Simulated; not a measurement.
Geometry optimisation, DFT PBE, scalar-relativistic, plane waves, PAW.

input.yaml

```yaml
crystal:
  lattice:
    - [0.0, 4.2039, 4.2039]
    - [4.2039, 0.0, 4.2039]
    - [4.2039, 4.2039, 0.0]
  atoms:
    - { symbol: Mg, position: [0.0, 0.0, 0.0] }
    - { symbol: O, position: [0.25, 0.25, 0.25] }
    - { symbol: Mg, position: [0.0, 0.0, 0.5] }
    - { symbol: O, position: [0.25, 0.25, 0.75] }
    - { symbol: Mg, position: [0.0, 0.5, 0.0] }
    - { symbol: O, position: [0.25, 0.75, 0.25] }
    - { symbol: Mg, position: [0.0, 0.5, 0.5] }
    - { symbol: O, position: [0.25, 0.75, 0.75] }
    - { symbol: Mg, position: [0.5, 0.0, 0.0] }
    - { symbol: O, position: [0.75, 0.25, 0.25] }
    - { symbol: Mg, position: [0.5, 0.0, 0.5] }
    - { symbol: O, position: [0.75, 0.25, 0.75] }
    - { symbol: Mg, position: [0.5, 0.5, 0.0] }
    - { symbol: O, position: [0.75, 0.75, 0.25] }
    - { symbol: Mg, position: [0.5, 0.5, 0.5] }
    - { symbol: O, position: [0.75, 0.75, 0.75] }
    - { symbol: P, position: [0.1217796, 0.6231773, 0.1242397], spin: 1.0 }
magnetization:
  spin_polarized: true
basis:
  ecutwfc: 420.0
kpoints:
  mp_grid: { grid: [2, 2, 2] }
hamiltonian:
  xc: pbe
  pseudopotentials: { kind: paw, paw: { folder: soft_1 } }
scf:
  occupations: { method: gaussian, width: 0.05 }
  lower_state_search: "off"
relax:
  f_tol: 0.03
  max_steps: 60
  adjacent_minimum: "off"
output:
  write_density: true
  write_potential: true
  elf: true
  volumetric_format: npy
```

Run as:

```bash
$ dft run input.yaml --threads 2 --pin off --max-ram 5120MiB --backend cpu --events-out ev --progress --plain --runs-dir out
```

Task: Where does it end, and by what steps?

Result: The forces met the threshold. The force dipped under the threshold on the way, but the program's further checks kept it going. Limits of this set-up: coarse k mesh, a small cell, in which the defect meets its images. After 13 steps the energy has fallen by 15.685 eV; P17 moved furthest, 0.97 Å. The start is strongly strained (largest force component 9 eV/Å), so its close contacts needn't be bonds. Parted: O6–P17 (1.85 → 2.79 Å), O8–P17 (1.82 → 2.69 Å). Joined: Mg3–P17 (3.47 → 2.44 Å), Mg15–P17 (3.46 → 2.44 Å).

```tsv
step	energy less start (eV)	largest force component (eV/Å)	accepted
0	0.0000	9.010	yes
1	-8.1695	3.244	yes
2	-11.2092	0.783	yes
3	-11.3405	1.036	yes
4	-12.0461	2.819	yes
5	-12.8277	2.539	yes
6	-13.9855	2.117	yes
7	-14.8205	1.085	yes
8	-15.1990	1.347	yes
9	-15.5004	0.720	yes
10	-15.6475	0.237	yes
11	-15.6835	0.109	yes
12	-15.6849	0.011	yes
13	-15.6849	0.011	yes
```

```xyz
17
Lattice="0.0000 4.2039 4.2039 4.2039 0.0000 4.2039 4.2039 4.2039 0.0000" Properties=species:S:1:pos:R:3
Mg -0.118 -0.002 -0.051
O 1.897 2.306 2.162
Mg 2.218 2.102 0.173
O 4.157 4.249 2.161
Mg 1.727 -0.376 1.621
O 4.249 2.147 4.486
Mg 4.577 2.476 2.703
O 6.237 4.135 4.338
Mg -0.031 2.070 2.203
O 2.058 4.158 4.042
Mg 2.132 4.233 2.123
O 4.272 6.373 4.192
Mg 2.100 1.984 4.151
O 4.407 3.998 6.367
Mg 4.205 4.320 4.378
O 6.352 6.258 6.367
P 3.152 1.049 2.163
```

Whether the end is a true minimum wasn't checked by a vibrational analysis.

Time of the run: 2.5 min on 2 threads of Arm Neoverse V2, with other jobs on the host, peak memory 0.53 GiB.
